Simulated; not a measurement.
# LaIrSi3 (LaSi3Ir-type): exact exchange against the cheap answer, part 2 of 4

Aim: see how the gap and pressure of LaIrSi3 (LaSi3Ir-type) move with the amount and range of exact exchange, and what each run costs.

DFT at several levels, plane waves, PAW. Earlier steps stand in the parts before.

**3. HSE06 form (fraction 0.15, screening 0.3 Å⁻¹)**

The input, input.yaml:

```yaml
crystal:
  lattice:
    - [-2.1365299758, 2.1365299758, 4.9263703542]
    - [2.1365299758, -2.1365299758, 4.9263703542]
    - [2.1365299758, 2.1365299758, -4.9263703542]
  atoms:
    - { symbol: La, position: [-0.0010556108, -0.0010556108, 0.0] }
    - { symbol: Si, position: [0.7627625296, 0.2627625296, 0.5] }
    - { symbol: Si, position: [0.2627625296, 0.7627625296, 0.5] }
    - { symbol: Si, position: [0.4115155587, 0.4115155587, 0.0] }
    - { symbol: Ir, position: [0.6535149928, 0.6535149928, 0.0] }
basis:
  ecutwfc: 420
  ecutrho_ratio: 4
kpoints:
  mp_grid: { grid: [6, 6, 6] }
hamiltonian:
  xc: { preset: hse06, exx: { coeff: 0.15, omega: 0.3 } }
scf:
  occupations: { method: gaussian, width: 0.05 }
  n_extra_bands: 13
output:
  forces: true
  stress: true
  eigenvalues: true
  populations: true
  hubbard: { sites: [{ species: La, l: f }] }
  dos: { projected: true, de: 0.02 }
  write_density: true
  write_potential: true
  elf: true
  volumetric_format: npy
```

On the command line:

```sh
$ dft run input.yaml --threads 8 --pin off --max-ram 12288MiB --backend cpu --events-out ev --progress --plain --runs-dir out
```

Log:

```text
Warning: output.stress: scf.convergence.dr2_threshold = 1e-7 eV (the SCF's general default) is looser than the 5e-10 eV advised for a printed stress (1e-10 eV for each atom of the cell: 5). What an SCF threshold leaves in a stress goes as its square root, and in the free energy as the threshold itself, and one threshold admits the most on a small cell: of the crystals measured, under no hybrid functional and no lock of the moments, on runs that ended without the residual-converged pass, on stresses that held no estimate of that error, the worst erred by over 100 MPa in a component at 1e-7 eV an atom and by under 5 at 1e-10. Set scf.convergence.dr2_threshold to 5e-10 eV or tighter. The threshold is an SCF's pass mark: one that does not reach it within its budget of iterations ends unconverged, or closes short of it on a stop that the run arms, and scf.convergence.dr2_threshold's page says what that costs each kind of run
Warning: output.stress: scf.exx.energy_threshold = 1e-6 eV is looser than the 5e-8 eV advised for a stress under a hybrid functional (1e-8 eV for each atom of the cell: 5). Every SCF of the exchange loop can meet its threshold on dr2 while the loop round them stops early: no threshold on dr2 bounds what that leaves in the stress. Set scf.exx.energy_threshold to 5e-8 eV or tighter. The threshold is the loop's pass mark: a loop that does not reach it within its budget of cycles ends unconverged, and scf.exx.energy_threshold's page has the law
Warning: RAYON_NUM_THREADS=8 ignored (pool sized by the plan → 8); use --threads N
La: projections on atomic orbitals take those of the free atom [Kr 4d10] 4f0 5s2 5p6 5d1 6s2, of charge +0.00 (hamiltonian.pseudopotentials.projection_atoms); the dataset's partial waves leave at most 1.9e-5 of an orbital's norm unspanned inside its sphere
scf.n_extra_bands = 13 over 20 filled bands (N_el = 40.0): the run solves 33 bands
Engine: dft, aarch64-unknown-linux-gnu
Pseudopotentials: kind: paw
Pseudopotential: La, paw, valence charge 11, recommended cutoff 420 eV (normal), La.paw
Pseudopotential: Si, paw, valence charge 4, recommended cutoff 420 eV (normal), Si.paw
Pseudopotential: Ir, paw, valence charge 17, recommended cutoff 420 eV (normal), Ir.paw
Functional definition: unnamed
  parameter a_1 = 0.15
  parameter omega_1 = 0.3/angstrom
  exchange = pbe_x + (-a_1)*pbe_x_sr(omega_1) + a_1*exact_x_sr(omega_1)
  correlation = pbe_c
Crystal: 5 atoms, lattice volume = 89.951 Å³
Basis set: ecut = 420 eV, 1753 PW (Γ), exchange–correlation on 80×80×80 points (8 copies of the dense FFT grid, shifted against one another)
Bands: 33, of which v1, the nominal top of the filled ones, is band 20 counted from 1 (19 counted from 0)
Symmetry: 8 space group operations
Space group: I4mm (ITA 107), of the structure as read, at distance tolerance 4.5e-5 Å
k-points: 30 of 216 (time reversal used)
Non-local potential: La, projectors of the file, l = 0: 3, l = 1: 2, l = 2: 2, l = 3: 3
Non-local potential: Si, projectors of the file, l = 0: 2, l = 1: 2, l = 2: 2
Non-local potential: Ir, projectors of the file, l = 0: 3, l = 1: 2, l = 2: 2, l = 3: 1
PAW form: soft (Blöchl's): semilocal exchange-correlation on the pseudo side does not see the compensation charge
PAW frozen core: La, regenerated for the run's functional, and the local potential with it (the file was generated under x = pbe(κ = 0.804, μ = 0.2195149727645171), c = pbe(β = 0.06672455060314922))
PAW frozen core: Si, regenerated for the run's functional, and the local potential with it (the file was generated under x = pbe(κ = 0.804, μ = 0.2195149727645171), c = pbe(β = 0.06672455060314922))
PAW frozen core: Ir, regenerated for the run's functional, and the local potential with it (the file was generated under x = pbe(κ = 0.804, μ = 0.2195149727645171), c = pbe(β = 0.06672455060314922))
PAW one-centre angular grid: La, 590 points (default); XC on 64 Gauss nodes
PAW one-centre angular grid: Si, 110 points (default); XC on 64 Gauss nodes
PAW one-centre angular grid: Ir, 590 points (default); XC on 64 Gauss nodes
Initial density: superposition of atomic densities (neutral atoms: chi_scale 0, normalization atom), corrected by the library's trained network
Initial wavefunctions: pseudopotential atomic-orbital guess
Functional: x = pbe(κ = 0.804, μ = 0.2195149727645171), c = pbe(β = 0.06672455060314922), warm-up for x = pbe(κ = 0.804, μ = 0.2195149727645171) + 0.15 (exact − pbe) at short range (hse, ω = 0.3 Å⁻¹), c = pbe(β = 0.06672455060314922)
SCF iter   1: F=—  HF=-20097.068842 eV  |F-HF|=—  |Δ(HF+E_count)|=         —  Δρ=3.88e-3  dr2=1.37e-2  ethr=1.77e-3  ⟨swp⟩=5.9  Hψ=4472  notcnv=0
preconditioner: auto → Kerker (q_TF=auto, 2.384 Å⁻¹)  [metal: Δε(μ)=0.041 eV  Ē_g=9.447 eV  σ=0.050 eV  W_gap=0.40  n_scr=14 (ndim 8)  ℏωp=21.4 eV  f_vac=0.000  D(μ)=2.50/eV (n_scr^D=14)]
SCF iter   2: F=—  HF=-20097.069466 eV  |F-HF|=—  |Δ(HF+E_count)|=   6.24e-4  Δρ=2.23e-3  dr2=5.15e-3  ethr=3.43e-5  ⟨swp⟩=4.7  Hψ=2577  notcnv=0  defer=7
iter 3 solved again at ethr=3.19e-7 eV; its pass at ethr=1.29e-5 eV (dr2=1.28e-4 eV) is discarded
SCF iter   3: F=—  HF=-20097.069142 eV  |F-HF|=—  |Δ(HF+E_count)|=   3.25e-4  Δρ=3.02e-4  dr2=1.24e-4  ethr=3.19e-7  ⟨swp⟩=4.5  Hψ=4054  notcnv=0  defer=2
SCF iter   4: F=—  HF=-20097.069128 eV  |F-HF|=—  |Δ(HF+E_count)|=   1.44e-5  Δρ=1.04e-4  dr2=1.39e-5  ethr=3.11e-7  ⟨swp⟩=3.1  Hψ=1819  notcnv=0  defer=1
SCF iter   5: F=—  HF=-20097.069126 eV  |F-HF|=—  |Δ(HF+E_count)|=   1.42e-6  Δρ=3.28e-5  dr2=1.39e-6  ethr=3.47e-8  ⟨swp⟩=3.1  Hψ=1804  notcnv=0
SCF iter   6: F=—  HF=-20097.069126 eV  |F-HF|=—  |Δ(HF+E_count)|=   1.15e-7  Δρ=9.37e-6  dr2=1.16e-7  ethr=3.47e-9  ⟨swp⟩=3.6  Hψ=2027  notcnv=0
SCF iter   7: F=—  HF=-20097.069126 eV  |F-HF|=—  |Δ(HF+E_count)|=   8.04e-9  Δρ=1.75e-6  dr2=3.66e-9  ethr=2.89e-10  ⟨swp⟩=3.3  Hψ=1873  notcnv=0
SCF iter   8: F=-20097.069126 eV  HF=-20097.069126 eV  |F-HF|=1.71e-10  |Δ(HF+E_count)|=  9.02e-10  Δρ=5.24e-7  dr2=3.29e-10  ethr=9.15e-12  ⟨swp⟩=4.4  Hψ=2308  notcnv=0
SCF 1 converged in 8 iterations: F = -20097.069126 eV  dr2 = 3.29e-10
Initial density: handed on by an earlier stage of this run
Initial wavefunctions: those handed on with the density
Functional: x = pbe(κ = 0.804, μ = 0.2195149727645171) + 0.15 (exact − pbe) at short range (hse, ω = 0.3 Å⁻¹), c = pbe(β = 0.06672455060314922)
Exchange kernel: α = 0.1500, screened, ω = 0.3000 Å⁻¹, Wigner–Seitz truncation, v(0) = 502.6424 eV·Å³, q-mesh 6×6×6, nearest image of the exchange supercell L = 25.64 Å, pair-density grid 24×24×24, without the augmentation charges, whose exchange is taken in its separable form by FFT convolution over the k-point mesh (sized by the pseudopotential files, 32×32×24 at the most), smooth part of the exact exchange by density-matrix convolution
Frozen-core exchange: fock
iter 1 solved again at ethr=2.93e-4 eV; its pass at ethr=1.00e-1 eV (dr2=1.17e-1 eV) is discarded
[... 1 line left out ...]
preconditioner: auto → Kerker (q_TF=auto, 2.384 Å⁻¹)  [metal: Δε(μ)=0.036 eV  Ē_g=10.764 eV  σ=0.050 eV  W_gap=0.36  n_scr=14 (ndim 8)  ℏωp=21.4 eV  f_vac=0.000  D(μ)=2.55/eV (n_scr^D=14)]
[... 1 line left out ...]
preconditioner: auto → none  [insulator: Δε(μ)=0.057 eV  Ē_g=10.641 eV  σ=0.050 eV  W_gap=0.54  n_scr=14 (ndim 8)  ℏωp=21.4 eV  f_vac=0.000  D(μ)=2.70/eV (n_scr^D=14)]
[... 2 lines left out ...]
SCF iter   5: F=—  HF=-20101.795943 eV  |F-HF|=—  |Δ(HF+E_count)|=   2.89e-4  Δρ=3.60e-4  dr2=2.87e-4  ethr=3.82e-6  ⟨swp⟩=2.2  Hψ=1604  notcnv=0
SCF iter   6: F=—  HF=-20101.795928 eV  |F-HF|=—  |Δ(HF+E_count)|=   1.59e-5  Δρ=7.54e-5  dr2=2.20e-5  ethr=5.64e-7  ⟨swp⟩=3.7  Hψ=1895  notcnv=0
SCF iter   7: F=—  HF=-20101.796115 eV  |F-HF|=—  |Δ(HF+E_count)|=   1.87e-4  Δρ=1.13e-4  dr2=3.08e-5  ethr=2.25e-8  ⟨swp⟩=4.3  Hψ=3227  notcnv=0
SCF iter   8: F=—  HF=-20101.796105 eV  |F-HF|=—  |Δ(HF+E_count)|=   9.91e-6  Δρ=3.07e-5  dr2=1.31e-6  ethr=2.25e-8  ⟨swp⟩=4.0  Hψ=2160  notcnv=0
SCF iter   9: F=-20101.796105 eV  HF=-20101.796105 eV  |F-HF|=1.51e-7  |Δ(HF+E_count)|=   1.91e-7  Δρ=1.11e-5  dr2=3.29e-7  ethr=2.94e-9  ⟨swp⟩=3.6  Hψ=2209  notcnv=0
SCF 2 stopped early in 9 iterations: F = -20101.796105 eV  dr2 = 3.29e-7
  Residual-converged pass: ⟨swp⟩=3.8  Hψ=2279  notcnv=0  max |occ|·‖R‖ = 6.6e-6 eV (tolerance 6.7e-6 eV)  dr2=3.31e-7  dr2_onsite=1.18e-8  max |Δocc| = 4.9e-9
hybrid outer 1: dexx = +2.071e-3 eV, tail = 3.40e-6 eV
Exchange kernel: α = 0.1500, screened, ω = 0.3000 Å⁻¹, Wigner–Seitz truncation, v(0) = 502.6424 eV·Å³, q-mesh 6×6×6, nearest image of the exchange supercell L = 25.64 Å, pair-density grid 24×24×24, without the augmentation charges, whose exchange is taken in its separable form by FFT convolution over the k-point mesh (sized by the pseudopotential files, 32×32×24 at the most), smooth part of the exact exchange by density-matrix convolution
Frozen-core exchange: fock
SCF iter   1: F=—  HF=-20101.796035 eV  |F-HF|=—  |Δ(HF+E_count)|=         —  Δρ=2.18e-5  dr2=9.47e-7  ethr=4.24e-8  ⟨swp⟩=6.2  Hψ=2887  notcnv=0
preconditioner: auto → none  [insulator: Δε(μ)=0.057 eV  Ē_g=10.559 eV  σ=0.050 eV  W_gap=0.55  n_scr=14 (ndim 8)  ℏωp=21.4 eV  f_vac=0.000  D(μ)=2.71/eV (n_scr^D=14)]
SCF iter   2: F=—  HF=-20101.796035 eV  |F-HF|=—  |Δ(HF+E_count)|=   2.63e-7  Δρ=8.66e-6  dr2=2.94e-8  ethr=2.35e-9  ⟨swp⟩=3.1  Hψ=1750  notcnv=0
SCF iter   3: F=—  HF=-20101.796035 eV  |F-HF|=—  |Δ(HF+E_count)|=  3.97e-10  Δρ=1.39e-6  dr2=4.22e-9  ethr=5.37e-11  ⟨swp⟩=4.2  Hψ=2618  notcnv=0
SCF iter   4: F=—  HF=-20101.796035 eV  |F-HF|=—  |Δ(HF+E_count)|=   5.30e-8  Δρ=1.52e-6  dr2=4.02e-9  ethr=2.40e-12  ⟨swp⟩=5.1  Hψ=3210  notcnv=0  defer=1
SCF iter   5: F=-20101.796035 eV  HF=-20101.796035 eV  |F-HF|=6.91e-11  |Δ(HF+E_count)|=   1.22e-9  Δρ=3.13e-7  dr2=1.25e-10  ethr=2.40e-12  ⟨swp⟩=4.0  Hψ=2204  notcnv=0
SCF 3 converged in 5 iterations: F = -20101.796035 eV  dr2 = 1.25e-10
  Residual-converged pass: ⟨swp⟩=3.1  Hψ=2135  notcnv=0  max |occ|·‖R‖ = 2.6e-7 eV (tolerance 2.7e-7 eV)  dr2=1.23e-10  dr2_onsite=1.33e-11  max |Δocc| = 1.3e-12
hybrid outer 2: dexx = +6.162e-8 eV, tail = 7.07e-10 eV, Δε = 8.52e-4 eV (about 1.37e-5 eV left of the loop's levels), ΔF = 5.38e-3 eV/Å (tail 7.48e-4)
hybrid SCF converged: 2 outer / 14 inner (+8 warm-up), last move |dexx| = 6.16e-8 eV, tail = 7.07e-10 eV
Stability not checked: this state was not tested for a lower state beside it, because the functional holds exact exchange (a hybrid, or Hartree-Fock), whose exchange loop this test does not read (fock_operator; see scf.lower_state_search)
Free energy (F): -20101.796035 eV
Frozen-core exchange: fock
Harris-Foulkes:  -20101.796035 eV  (|F-HF|=6.91e-11)
Internal energy: -20101.792652 eV  (E = F + TS)
E sigma→0 (E₀):  -20101.794343 eV
Entropy (-TS):   -0.003383 eV (-0.677 meV/atom)
Fermi energy:    13.608607 eV
--- Per-component energies (eV) ---
  E_band       = -239.089306
  E_kinetic    = 942.848088
  E_local      = -2490.740249  (includes V_loc(G=0)·N_el)
  E_nonlocal   = 242.239194
  E_hartree    = 998.792444
  E_xc         = -514.636628
  E_vxc        = -527.008756  (∫ρ·V_xc dr)
  E_exx        = -53.766451  (= α·E_x^exact, valence–valence)
  E_paw        = -16190.726794  (= ΣΔE_a)
  E_vpaw       = -296.479740  (= ΣTr[D̂ρ^β])
  E_aug_tail   = 0.000092  (compensation charges beyond the density's cutoff)
  E_ewald      = -3034.270917
  E_core_change = -1.531431  (= ΣΔE_core)
  E_smearing   = -0.003383  (= −TS)
  E_closure    = -0.000000  (closes the sum)
  Σ components = -20101.796035   (vs F -20101.796035, Δ=0.00e0)
--- Forces (eV/Å), atoms counted from 1 ---
  atom   1  La    -0.00000000     0.00000000     0.01482977
  atom   2  Si     0.00000000     0.00000000    -0.13040650
  atom   3  Si    -0.00000000     0.00000000    -0.13040650
  atom   4  Si     0.00000000    -0.00000000     0.19162183
  atom   5  Ir     0.00000000     0.00000000     0.05438199
  max |Σ_I F_I| component: 2.06e-5 eV/Å
--- Stress (GPa, compression-positive) ---
        0.366035       0.000000       0.000000
        0.000000       0.366035       0.000000
        0.000000       0.000000       0.318139
  P = ⅓ Tr σ = 0.3501 GPa (3.501 kbar)
--- Band table (eV; the first three rows and the last of 30) ---
  k-point 0: bands = ["-81.0912", "-37.2334", "-37.2334", "-37.2164", "-20.3952", "-3.7350", "-3.4514", "-3.4514", "0.8542", "6.3030", "6.3549", "7.9051", "7.9051", "9.0677", "9.9266", "10.0783", "10.5337", "11.7168", "11.7168", "13.6518", "13.6518", "14.7812", "15.7084", "16.2426", "16.7224", "16.7224", "17.1435", "17.2434", "17.3867", "17.5509", "17.5509", "18.1763", "18.1763"]
  k-point 1: bands = ["-81.0912", "-37.2337", "-37.2336", "-37.2162", "-20.3854", "-3.7151", "-3.5808", "-3.5321", "1.4289", "5.5855", "6.2010", "7.5127", "8.2681", "9.4449", "9.7687", "10.3416", "10.6989", "11.5613", "12.0210", "12.4370", "13.3499", "15.1555", "16.2772", "16.5063", "16.6012", "16.6081", "17.1682", "17.2724", "17.3097", "17.6148", "17.6814", "18.0146", "18.0227"]
  k-point 2: bands = ["-81.0912", "-37.2342", "-37.2341", "-37.2157", "-20.3665", "-3.7652", "-3.6882", "-3.6511", "2.7133", "4.6882", "5.6914", "7.2660", "8.6490", "9.0451", "9.3151", "10.1209", "11.0016", "11.3425", "11.4087", "11.7966", "15.4648", "15.9517", "16.3612", "16.4243", "16.9033", "16.9681", "17.0729", "17.1820", "17.5129", "17.5886", "17.8159", "18.1465", "18.2538"]
  k-point 29: bands = ["-81.0912", "-37.2335", "-37.2335", "-37.2169", "-20.3923", "-3.9554", "-3.4584", "-3.4584", "1.9736", "4.6420", "6.0463", "8.3376", "8.3376", "8.4095", "10.1617", "10.7878", "10.7878", "11.0865", "13.1157", "14.3315", "14.3315", "15.1615", "15.3237", "15.8280", "16.6416", "16.7496", "16.7932", "16.7932", "17.0148", "17.0148", "17.3646", "17.6257", "17.6257"]
--- Löwdin populations: 5 sites ---
  site symbol       q [e]
     0     La     10.8951
     1     Si      3.9824
     2     Si      3.9824
     3     Si      4.0913
     4     Ir     16.6917
  spilling = 0.008928 (of n_electrons = 40.000000)
--- Occupation matrices: 1 shell (Löwdin-built; ε = 2.00e-2, provisional) ---
  La0 f_4F: site group C4v (4mm)
  La0 f_4F -      Tr n = 0.1070  λ = 0.008 0.008 0.017 0.017 0.018 0.019 0.021  [7× z3 0.14 E(0.57)]
  Tr n, λ and their labels are of the run-group-symmetrised matrices; stabiliser: 16 of 16 elements of G0×{1,Θ} (closed), max defect 9.9e-17 at τ = 4.2e-3
```

Run time: 39 s. Hardware: 8 threads of Arm Neoverse V2, shared host; peak memory 4.1 GiB.

This gives: volume 17.990 Å³/atom, pressure 0.35 GPa, metallic.

States per cell in windows of 1 eV (zero at the Fermi level), total and by projection:

```csv
from,to,total,La 4f,Si 3p,Ir 5d,La 5d
-7,-6,0.49,0.00,0.22,0.09,0.03
-6,-5,3.53,0.01,1.56,1.45,0.19
-5,-4,3.40,0.01,1.10,1.81,0.19
-4,-3,3.44,0.02,0.82,2.07,0.26
-3,-2,3.26,0.03,1.26,1.18,0.44
-2,-1,2.54,0.05,1.02,0.64,0.52
-1,0,1.49,0.06,0.61,0.29,0.26
0,1,1.52,0.10,0.58,0.22,0.34
1,2,1.82,0.22,0.47,0.17,0.57
2,3,4.84,1.54,0.85,0.40,1.31
```

Below -7 eV the file holds 3.9 more states, down to its end at -10 eV.

The projection uses the shells of the potentials' files: it has no valence p orbitals on Ir, so such weight is missing from the shares.

The maps below are laid out on this run's own conventional cell (a, b, c = 4.273, 4.273, 9.853 Å).

Density in a lattice plane of the grid's cell (edges 4.27 and 9.85 Å, at 0.000 of the third edge), which holds La and Si and Ir.

Values in e/Å³, 12 rows by 6 columns:
```
1.32 0.61 0.15 0.17 0.15 0.61
0.19 0.18 0.31 0.39 0.31 0.18
1.11 0.55 0.47 0.06 0.47 0.55
8.90 2.99 0.43 0.34 0.43 2.99
3.48 0.87 0.17 0.10 0.17 0.87
0.57 0.35 0.12 0.06 0.12 0.35
0.05 0.36 0.22 0.17 0.22 0.36
0.35 0.37 0.40 0.39 0.40 0.37
0.12 0.16 0.30 0.06 0.30 0.16
0.08 0.10 0.22 0.34 0.22 0.10
1.29 0.56 0.11 0.10 0.11 0.56
1.32 1.50 0.15 0.06 0.15 1.50
```
Columns run along the first of these edges and rows up along the second, over one cell in 6 and 12 even steps from the bottom left corner. Atoms in the plane (fractional): La at (0.00, 1.00), Si at (0.50, 0.76), Si at (0.50, 0.26), Si at (0.00, 0.41), Ir at (0.00, 0.65).

ELF in the same plane.

Ten even steps from '0' (0.02) to '9' (0.83):
```
5992131299
9732686237
2125898521
4467434764
4358454853
8748858847
3745777547
8733434337
4444212444
9975101579
4586434685
6388888883
4799999997
7778535877
3345252543
0136656631
1014777410
9821232128
6981010189
0493000394
```
Columns run along the first of these edges and rows up along the second, over one cell in 10 and 20 even steps from the bottom left corner. Atoms in the plane (fractional): La at (0.00, 1.00), Si at (0.50, 0.76), Si at (0.50, 0.26), Si at (0.00, 0.41), Ir at (0.00, 0.65).

Both are smooth fields of the valence electrons: close to the nuclei they are not physical.

Maxima of ELF outside the ion cores: 0.83 on the Si–Si line, 1.0 Å from Si; 0.79 on the Si–Ir line, 0.8 Å from Si.

[end of part 2 of 4]
